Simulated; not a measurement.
# CuPd: superlattices

The question, for CuPd: the formation energy and gap of short-period superlattices.

Method: DFT PBE, scalar-relativistic, plane waves, PAW.

1 further run of the same task is left out (set aside as unsound or not needed).

### 1 The structure to begin with

It takes space group Pm-3m (No. 221, cubic). The conventional cell has a = 3.015 Å, b = 3.015 Å, c = 3.015 Å, α = 90.00°, β = 90.00°, γ = 90.00°. Cu (site symmetry m-3m) is surrounded by 8 Pd at 2.61 Å. Pd (site symmetry m-3m) is surrounded by 8 Cu at 2.61 Å.

Coordinates:

```xyz
2
Lattice="3.0148 0.0000 0.0000 0.0000 3.0148 0.0000 0.0000 0.0000 3.0148" Properties=species:S:1:pos:R:3 pbc="T T T"
Cu    0.0000    0.0000    0.0000
Pd    1.5074    1.5074    1.5074
```

It is the result of an earlier relaxation at this level (volume 13.70 Å³/atom; gap on the mesh: none (metal)).

### 2 Next: the 1/5 superlattice along [001]

m/n counts planes of the exchanged element. Cell and atoms relax; the formation energy counts from both relaxed end members (-6799.1284 eV an atom, and -4972.1943 eV an atom for ZnCu).

The cell holds 6 Cu, 1 Pd, 5 Zn: a = 2.972 Å, b = 2.972 Å, c = 17.831 Å, α = 90.00°, β = 90.00°, γ = 90.00°.

### 3 Relaxation

input.yaml reads:

```yaml
crystal:
  lattice:
    - [2.9718388922, 0.0, 0.0]
    - [0.0, 2.9718388922, 0.0]
    - [0.0, 0.0, 17.8310333532]
  atoms:
    - { symbol: Cu, position: [0.0, 0.0, 0.0] }
    - { symbol: Pd, position: [0.5, 0.5, 0.0833333333] }
    - { symbol: Cu, position: [0.0, 0.0, 0.1666666667] }
    - { symbol: Zn, position: [0.5, 0.5, 0.25] }
    - { symbol: Cu, position: [0.0, 0.0, 0.3333333333] }
    - { symbol: Zn, position: [0.5, 0.5, 0.4166666667] }
    - { symbol: Cu, position: [0.0, 0.0, 0.5] }
    - { symbol: Zn, position: [0.5, 0.5, 0.5833333333] }
    - { symbol: Cu, position: [0.0, 0.0, 0.6666666667] }
    - { symbol: Zn, position: [0.5, 0.5, 0.75] }
    - { symbol: Cu, position: [0.0, 0.0, 0.8333333333] }
    - { symbol: Zn, position: [0.5, 0.5, 0.9166666667] }
basis:
  ecutwfc: 420
kpoints:
  mp_grid: { grid: [12, 12, 2] }
hamiltonian:
  xc: pbe
scf:
  occupations: { method: gaussian, width: 0.1 }
output:
  forces: true
  stress: true
  eigenvalues: true
  populations: true
relax:
  adjacent_minimum: "off"
  f_tol: 0.01
  max_steps: 45
  cell: { stress_tol: 0.05 }
```

On the command line:

```console
dft run input.yaml --threads 2 --pin off --max-ram 5120MiB --backend cpu --events-out ev --progress --plain --runs-dir out
```

Output (excerpt; [...] marks lines left out):

```text
Warning: RAYON_NUM_THREADS=2 ignored (pool sized by the plan → 2); use --threads N
[...]
Pseudopotentials: kind: paw
Pseudopotential: Cu, paw, valence charge 19, recommended cutoff 420 eV (normal), Cu.paw
Pseudopotential: Pd, paw, valence charge 18, recommended cutoff 420 eV (normal), Pd.paw
Pseudopotential: Zn, paw, valence charge 12, recommended cutoff 420 eV (normal), Zn.paw
Functional definition: PBE
[...]
Crystal: 12 atoms, lattice volume = 157.481 Å³
Basis set: ecut = 420 eV, 2967 PW (Γ), exchange–correlation on 40×40×240 points (8 copies of the dense FFT grid, shifted against one another)
Bands: 116, of which v1, the nominal top of the filled ones, is band 96 counted from 1 (95 counted from 0)
Symmetry: 16 space group operations
Space group: P4/mmm (ITA 123), of the structure as read, at distance tolerance 5.4e-5 Å
k-points: 56 of 288
[...]
SCF iter   1: F=—  HF=-63320.276237 eV  |F-HF|=—  |Δ(HF+E_count)|=         —  Δρ=2.25e-3  dr2=3.72e-2  ethr=1.77e-3  ⟨swp⟩=5.6  Hψ=24190  notcnv=0  defer=116
[...]
relax step   1: F+E_penalty+E_count = -63320.27515110 eV  Δ(F+E_penalty+E_count) = +0.000e0 eV  max|allowed force component| = 6.417e-1 eV/Å  Δτ_max = 0.0000 Å  P = +0.471 GPa  Ω = 157.481 Å³  (10 SCF iters, dr2 threshold 1.00e-7 eV, accepted)
[...]
relax step   4: F+E_penalty+E_count = -63320.33791499 eV  Δ(F+E_penalty+E_count) = -3.713e-4 eV  max|allowed force component| = 1.130e-2 eV/Å  Δτ_max = 0.0041 Å  P = -0.096 GPa  Ω = 157.516 Å³  energy of the carried Pulay correction = -2.840e-5 eV  (8 SCF iters, dr2 threshold 4.49e-7 eV, accepted)
[...]
relax step   5: F+E_penalty+E_count = -63320.33819620 eV  Δ(F+E_penalty+E_count) = -2.812e-4 eV  max|allowed force component| = 5.471e-3 eV/Å  Δτ_max = 0.0007 Å  P = -0.042 GPa  Ω = 157.450 Å³  energy of the carried Pulay correction = +2.432e-5 eV  (7 SCF iters, dr2 threshold 9.85e-8 eV, accepted)
[...]
SCF iter   7: F=—  HF=-63320.338368 eV  |F-HF|=—  |Δ(HF+E_count)|=   1.77e-8  Δρ=2.71e-6  dr2=4.85e-8  ethr=1.37e-11  ⟨swp⟩=4.9  Hψ=23736  notcnv=0
```

### 4 The log goes on: superlattice of 1 and 5 planes along [0 0 1]

Output, continued:

```text
SCF iter   8: F=-63320.338368 eV  HF=-63320.338368 eV  |F-HF|=8.24e-9  |Δ(HF+E_count)|=   3.35e-9  Δρ=1.17e-6  dr2=8.14e-9  ethr=1.37e-11  ⟨swp⟩=3.0  Hψ=21785  notcnv=0
SCF 6 converged in 8 iterations: F = -63320.338368 eV  dr2 = 8.14e-9
relax step   6: F+E_penalty+E_count = -63320.33836842 eV  Δ(F+E_penalty+E_count) = -1.722e-4 eV  max|allowed force component| = 9.508e-4 eV/Å  Δτ_max = 0.0015 Å  P = +0.000 GPa  Ω = 157.404 Å³  energy of the carried Pulay correction = +6.078e-5 eV  (8 SCF iters, dr2 threshold 2.63e-8 eV, accepted)
Basis set: ecut = 420 eV, 2979 PW (Γ), exchange–correlation on 48×48×240 points (8 copies of the dense FFT grid, shifted against one another)
Initial wavefunctions: pseudopotential atomic-orbital guess (no wavefunctions were taken with the density)
iter 1 solved again at ethr=4.35e-8 eV; its pass at ethr=3.10e-3 eV (dr2=8.36e-5 eV) is discarded
SCF iter   1: F=—  HF=-63320.337816 eV  |F-HF|=—  |Δ(HF+E_count)|=         —  Δρ=2.83e-4  dr2=2.85e-6  ethr=4.35e-8  ⟨swp⟩=3.3  Hψ=42905  notcnv=0
preconditioner: auto → Kerker (q_TF=auto, 2.820 Å⁻¹)  [metal: Δε(μ)=0.023 eV  Ē_g=10.582 eV  σ=0.100 eV  W_gap=0.13  n_scr=58 (ndim 8)  ℏωp=34.5 eV  f_vac=0.000  D(μ)=3.03/eV (n_scr^D=10)]
SCF iter   2: F=—  HF=-63320.338083 eV  |F-HF|=—  |Δ(HF+E_count)|=   2.67e-4  Δρ=1.44e-4  dr2=7.70e-7  ethr=1.49e-9  ⟨swp⟩=1.5  Hψ=6828  notcnv=0
SCF iter   3: F=—  HF=-63320.338176 eV  |F-HF|=—  |Δ(HF+E_count)|=   9.35e-5  Δρ=5.95e-6  dr2=2.43e-8  ethr=4.01e-10  ⟨swp⟩=2.1  Hψ=11019  notcnv=0
SCF iter   4: F=—  HF=-63320.338176 eV  |F-HF|=—  |Δ(HF+E_count)|=   6.98e-9  Δρ=1.02e-6  dr2=2.22e-9  ethr=1.26e-11  ⟨swp⟩=2.0  Hψ=11008  notcnv=0
SCF iter   5: F=—  HF=-63320.338176 eV  |F-HF|=—  |Δ(HF+E_count)|=  8.44e-10  Δρ=3.55e-7  dr2=7.96e-10  ethr=1.15e-12  ⟨swp⟩=2.5  Hψ=10704  notcnv=0
SCF iter   6: F=—  HF=-63320.338176 eV  |F-HF|=—  |Δ(HF+E_count)|=  1.02e-10  Δρ=4.34e-7  dr2=4.67e-10  ethr=1.00e-12  ⟨swp⟩=2.2  Hψ=9977  notcnv=0
SCF iter   7: F=-63320.338176 eV  HF=-63320.338176 eV  |F-HF|=1.24e-10  |Δ(HF+E_count)|=  5.82e-11  Δρ=7.89e-8  dr2=1.15e-10  ethr=1.00e-12  ⟨swp⟩=3.9  Hψ=24785  notcnv=0
SCF 7 converged in 7 iterations: F = -63320.338176 eV  dr2 = 1.15e-10
relax step   7: F+E_penalty+E_count = -63320.33817612 eV  Δ(F+E_penalty+E_count) = +1.923e-4 eV  max|allowed force component| = 8.302e-4 eV/Å  Δτ_max = 0.0000 Å  P = +0.001 GPa  Ω = 157.404 Å³  stress off target by 7.79e-3 GPa  SCF on the basis re-selected at this cell (its energy is not comparable with the rows above)  (7 SCF iters)
basis re-selected at this cell: Δ(F+E_penalty+E_count) = +1.923e-4 eV, ΔP = +0.001 GPa vs the last step (what re-selecting the basis moved, of the pressure what is left beyond the Pulay correction that the steps carried, after the strain that the cell walked since its last selection, with what the two solves' SCF thresholds leave and, on support functions, any second-order correction that the steps lacked; it is no measure of the basis error at this ecutwfc). The dense FFT grid was sized anew with the basis: this SCF ran on 24×24×120 points, the steps before it on 20×20×120, so part of this shift can come from that change (see relax.cell in the input reference). This SCF's stress stands 7.79e-3 GPa from its target on what of the cell is left free (relax.cell.stress_tol is 5.00e-2 GPa) and its largest allowed force component is 8.30e-4 eV/Å (relax.f_tol is 1.00e-2 eV/Å): within both
SCF converged after 7 iterations
Free energy (F): -63320.338176 eV
Harris-Foulkes:  -63320.338176 eV  (|F-HF|=1.24e-10)
Internal energy: -63320.323028 eV  (E = F + TS)
E sigma→0 (E₀):  -63320.330602 eV
Entropy (-TS):   -0.015148 eV (-1.262 meV/atom)
Fermi energy:    14.786570 eV
--- Per-component energies (eV) ---
  E_band       = -2153.094366
  E_kinetic    = 2969.713808
  E_local      = -35644.879079  (includes V_loc(G=0)·N_el)
  E_nonlocal   = 5616.792300
  E_hartree    = 15543.986976
  E_xc         = -1395.145104
  E_vxc        = -1169.059617  (∫ρ·V_xc dr)
  E_paw        = -22859.295543  (= ΣΔE_a)
  E_vpaw       = -5013.635130  (= ΣTr[D̂ρ^β])
  E_aug_tail   = 0.000024  (compensation charges beyond the density's cutoff)
  E_ewald      = -27551.496410
  E_smearing   = -0.015148  (= −TS)
  E_closure    = 0.000000  (closes the sum)
  Σ components = -63320.338176   (vs F -63320.338176, Δ=0.00e0)
--- Forces (eV/Å), atoms counted from 1 ---
  atom   1  Cu     0.00000000     0.00000000     0.00034345
  atom   2  Pd    -0.00000000    -0.00000000     0.00000000
  atom   3  Cu    -0.00000000     0.00000000    -0.00034345
  atom   4  Zn    -0.00000000     0.00000000     0.00083024
  atom   5  Cu     0.00000000     0.00000000     0.00017918
  atom   6  Zn     0.00000000    -0.00000000    -0.00018923
  atom   7  Cu    -0.00000000     0.00000000     0.00033422
  atom   8  Zn     0.00000000    -0.00000000     0.00000000
  atom   9  Cu    -0.00000000     0.00000000    -0.00033422
  atom  10  Zn    -0.00000000    -0.00000000     0.00018923
  atom  11  Cu     0.00000000     0.00000000    -0.00017918
  atom  12  Zn    -0.00000000     0.00000000    -0.00083024
  max |Σ_I F_I| component: 4.52e-27 eV/Å
--- Stress (GPa, compression-positive) ---
        0.005984      -0.000000       0.000000
       -0.000000       0.005984       0.000000
        0.000000       0.000000      -0.007786
  P = ⅓ Tr σ = 0.0014 GPa (0.014 kbar)
--- Band table (eV; the first three rows and the last of 56) ---
  k-point 0: bands = ["-98.1519", "-98.1516", "-98.1506", "-98.1506", "-97.6951", "-97.6951", "-69.3955", "-55.5252", "-55.5252", "-55.5249", "-55.5249", "-55.5248", "-55.5226", "-55.5222", "-55.5222", "-55.5222", "-55.5222", "-55.5186", "-55.5157", "-55.0712", "-55.0712", "-55.0710", "-55.0710", "-55.0666", "-55.0644", "-35.1760", "-35.0638", "-35.0638", "4.7095", "5.1314", "5.5781", "6.4904", "6.8727", "7.0646", "7.0663", "7.1146", "7.1698", "7.1714", "7.2281", "7.2619", "7.2688", "7.5423", "7.5423", "7.5919", "7.5919", "7.6277", "7.6448", "7.6448", "7.6906", "7.6933", "7.6933", "7.7051", "7.7122", "7.7122", "7.7156", "7.7391", "7.7633", "7.7716", "9.1200", "9.6590", "10.4153", "10.6104", "11.2242", "11.2526", "11.2834", "11.2864", "11.2984", "11.3061", "11.3998", "11.5340", "11.6011", "11.6011", "11.6601", "11.6836", "11.6836", "11.8726", "11.8726", "11.8753", "11.8753", "12.0415", "12.0595", "12.0862", "12.0869", "12.0869", "12.1009", "12.1612", "12.2716", "12.2716", "12.4871", "12.5043", "13.0931", "13.2634", "13.3043", "13.3043", "13.7918", "14.5663", "15.0381", "18.5350", "18.8817", "20.7657", "20.7657", "21.4558", "21.4558", "21.8560", "22.0091", "22.0091", "23.6683", "23.6683", "24.3175", "24.3175", "25.7347", "25.9628", "26.0017", "26.2616", "26.3776", "26.7201"]
  k-point 1: bands = ["-98.1519", "-98.1516", "-98.1506", "-98.1506", "-97.6952", "-97.6950", "-69.3955", "-55.5253", "-55.5253", "-55.5249", "-55.5249", "-55.5248", "-55.5225", "-55.5222", "-55.5222", "-55.5222", "-55.5222", "-55.5186", "-55.5157", "-55.0712", "-55.0712", "-55.0710", "-55.0710", "-55.0666", "-55.0644", "-35.1760", "-35.0638", "-35.0638", "4.7331", "5.0403", "5.7703", "6.2459", "6.9583", "7.0650", "7.0685", "7.1131", "7.1573", "7.1722", "7.2259", "7.2627", "7.3291", "7.3959", "7.5424", "7.5424", "7.5914", "7.5914", "7.6459", "7.6459", "7.6906", "7.6918", "7.6918", "7.7129", "7.7129", "7.7155", "7.7393", "7.7630", "7.7717", "8.3851", "8.4069", "9.8858", "10.4153", "10.7607", "11.2088", "11.2248", "11.2512", "11.2849", "11.2978", "11.3054", "11.3727", "11.5408", "11.5965", "11.5965", "11.6601", "11.7078", "11.7078", "11.7897", "11.7897", "11.9783", "11.9783", "12.0391", "12.0391", "12.0409", "12.0614", "12.0834", "12.1024", "12.1611", "12.2797", "12.2797", "12.4871", "12.5042", "13.1158", "13.3042", "13.3042", "13.5180", "13.6850", "13.7918", "16.3842", "16.8590", "20.6717", "20.8245", "20.8245", "20.8431", "21.2404", "21.2404", "22.4410", "22.4410", "23.0223", "23.0223", "25.1289", "25.1289", "25.7298", "25.9089", "25.9089", "25.9800", "26.0124", "26.2977"]
  k-point 2: bands = ["-98.1519", "-98.1516", "-98.1506", "-98.1506", "-97.6951", "-97.6950", "-69.3951", "-55.5258", "-55.5254", "-55.5252", "-55.5248", "-55.5247", "-55.5228", "-55.5228", "-55.5225", "-55.5222", "-55.5222", "-55.5185", "-55.5156", "-55.0717", "-55.0715", "-55.0711", "-55.0709", "-55.0665", "-55.0644", "-35.1754", "-35.0697", "-35.0634", "4.8307", "5.2487", "5.6932", "6.5738", "6.9312", "7.0784", "7.0901", "7.1338", "7.1871", "7.1873", "7.2443", "7.2758", "7.2894", "7.4488", "7.4846", "7.5363", "7.5863", "7.5868", "7.6402", "7.6745", "7.6752", "7.6902", "7.6972", "7.7032", "7.7166", "7.7249", "7.7453", "7.7501", "7.7509", "7.8950", "9.2756", "9.7190", "10.4638", "10.6270", "11.2540", "11.2747", "11.2774", "11.2952", "11.3028", "11.3160", "11.3995", "11.4836", "11.6098", "11.6242", "11.6558", "11.7040", "11.7209", "11.8522", "11.8546", "11.8555", "11.9166", "12.0351", "12.0466", "12.0521", "12.0564", "12.0626", "12.0960", "12.1011", "12.2249", "12.3207", "12.4490", "12.5634", "13.0769", "13.2083", "13.2514", "13.3691", "13.7530", "14.7200", "15.1369", "18.6987", "19.0091", "19.6713", "20.3055", "20.8586", "20.9521", "21.6214", "22.0585", "22.1872", "22.2929", "22.9867", "23.7955", "24.4706", "25.5049", "25.5759", "25.9145", "26.1521", "26.5823", "27.0391"]
  k-point 55: bands = ["-98.1512", "-98.1509", "-98.1498", "-98.1498", "-97.6944", "-97.6943", "-69.3841", "-55.5326", "-55.5326", "-55.5321", "-55.5321", "-55.5295", "-55.5295", "-55.5295", "-55.5295", "-55.5235", "-55.5213", "-55.5174", "-55.5146", "-55.0785", "-55.0785", "-55.0783", "-55.0783", "-55.0654", "-55.0632", "-35.1601", "-35.1427", "-35.1427", "6.8646", "6.9271", "7.0184", "7.0908", "7.1482", "7.1651", "7.1651", "7.1937", "7.2407", "7.2407", "7.3366", "7.3366", "7.3584", "7.4164", "7.4164", "7.4728", "7.4728", "7.6102", "7.7936", "7.9587", "7.9609", "7.9735", "7.9751", "7.9997", "7.9997", "9.9159", "10.1830", "10.2101", "10.3831", "10.4137", "10.5949", "10.6412", "10.6412", "10.7289", "10.7289", "10.7842", "10.7842", "11.0386", "11.1050", "11.1050", "11.3411", "11.3411", "11.4940", "11.7000", "11.9574", "11.9651", "11.9651", "12.1720", "12.1720", "12.2690", "12.3329", "12.3401", "12.3486", "12.3523", "12.6337", "12.7635", "12.7836", "12.7899", "13.5156", "13.5407", "13.5407", "13.7947", "13.7947", "14.1859", "15.6357", "15.6357", "15.7279", "15.7279", "16.3679", "16.5697", "16.6644", "16.8429", "16.8800", "17.1941", "17.4808", "17.8495", "18.0052", "18.3305", "18.3305", "18.3444", "18.3444", "18.4445", "19.6391", "20.7467", "20.8053", "21.5071", "21.5071", "21.5491"]
--- Relaxed structure (6 steps of the walk, 6 accepted, 1 SCFs on fresh bases) ---
  F+E_penalty+E_count = -63320.33817612 eV   max|allowed force component| = 8.302e-4 eV/Å   (the final SCF, on the basis selected at the relaxed cell)
  cell:  # Å, volume = 157.4040 Å³
    - [2.992750289405908, 1.854790164160012e-34, 0.0]
    - [1.854790164160012e-34, 2.992750289405908, 0.0]
    - [0.0, 0.0, 17.574172584704797]
  atoms:
    - { symbol: Cu, position: [-2.7733044658689705e-32, -3.369004940582068e-33, -0.005321420421761999] }
    - { symbol: Pd, position: [0.5, 0.5, 0.08333333333333336] }
    - { symbol: Cu, position: [-2.7735069846223254e-32, -3.3692580890237625e-33, 0.1719880870884287] }
    - { symbol: Zn, position: [0.5, 0.5, 0.2508324548531831] }
    - { symbol: Cu, position: [1.0631095383163356e-32, -1.2979975390828738e-33, 0.33465622998679456] }
    - { symbol: Zn, position: [0.5, 0.5, 0.41740031129066996] }
    - { symbol: Cu, position: [9.049930216342188e-33, 1.2985460273732114e-33, 0.4998103358642614] }
    - { symbol: Zn, position: [0.5, 0.5, 0.5833333333333333] }
    - { symbol: Cu, position: [9.053980591409294e-33, 1.2985460273732114e-33, 0.6668563308024054] }
    - { symbol: Zn, position: [0.5, 0.5, 0.7492663553759968] }
    - { symbol: Cu, position: [1.1666978806575493e-32, -2.6110152190395964e-34, 0.8320104366798721] }
    - { symbol: Zn, position: [0.5, 0.5, 0.9158342118134838] }
--- Löwdin populations: 12 sites ---
  site symbol       q [e]
     0     Cu     19.0870
     1     Pd     17.5181
     2     Cu     19.0870
     3     Zn     11.2021
     4     Cu     19.0866
     5     Zn     11.2269
     6     Cu     19.0819
     7     Zn     11.2234
     8     Cu     19.0819
     9     Zn     11.2269
    10     Cu     19.0866
    11     Zn     11.2021
  spilling = 0.020258 (of n_electrons = 192.000000)
```

Wall time 5.2 min (2 threads of Arm Neoverse V1, shared host); peak memory 1.1 GiB.

Relaxation path:

| step | energy from step 1 (eV/cell) | largest force component (eV/Å) | pressure (GPa) | volume (Å³) |
| --- | --- | --- | --- | --- |
| 1 | 0.0000 | 0.6417 | 0.47 | 157.48 |
| 2 | -0.0476 | 0.2875 | -0.23 | 157.90 |
| 3 | -0.0624 | 0.0072 | 0.35 | 156.93 |
| 4 | -0.0628 | 0.0113 | -0.10 | 157.52 |
| 5 | -0.0630 | 0.0055 | -0.04 | 157.45 |
| 6 | -0.0632 | 0.0010 | 0.00 | 157.40 |
| 7 | -0.0630 | 0.0008 | 0.00 | 157.40 |

Step 1 is the start. Step 7 repeats the geometry before on a plane-wave basis chosen anew for that cell, so the energy can jump there without any move; the table keeps such jumps.

| input's cell | before | after | change |
| --- | --- | --- | --- |
| a (Å) | 2.972 | 2.993 | +0.7 % |
| b (Å) | 2.972 | 2.993 | +0.7 % |
| c (Å) | 17.831 | 17.574 | -1.4 % |
| volume (Å³/atom) | 13.12 | 13.12 | -0.0 % |

The largest move, 0.09 Å, apart from the change of the cell, is shared by several atoms, Cu1 among them.

Per atom:

| atom | Löwdin electrons |
| --- | --- |
| Cu1 | 19.09 |
| Pd2 | 17.52 |
| Cu3 | 19.09 |
| Zn4 | 11.20 |
| Cu5 | 19.09 |
| Zn6 | 11.23 |
| Cu7 | 19.08 |
| Zn8 | 11.22 |
| Cu9 | 19.08 |
| Zn10 | 11.23 |
| Cu11 | 19.09 |
| Zn12 | 11.20 |

The Löwdin counts miss 3.89 of the 192 electrons, which the atomic orbitals do not span, so they are no charges.

Derived from the relaxed structure:

* formation energy (meV/atom): -10.9
* volume (Å³/atom): 13.12
* gap on the mesh (eV): 0

### 5 Next: the 4/2 superlattice along [110]

It is made as the one before and holds 6 Cu, 4 Pd, 2 Zn.

The cell holds 6 Cu, 4 Pd, 2 Zn: a = 2.998 Å, b = 4.239 Å, c = 12.718 Å, α = 90.00°, β = 90.00°, γ = 90.00°.

(Continued in part 2 of 2.)
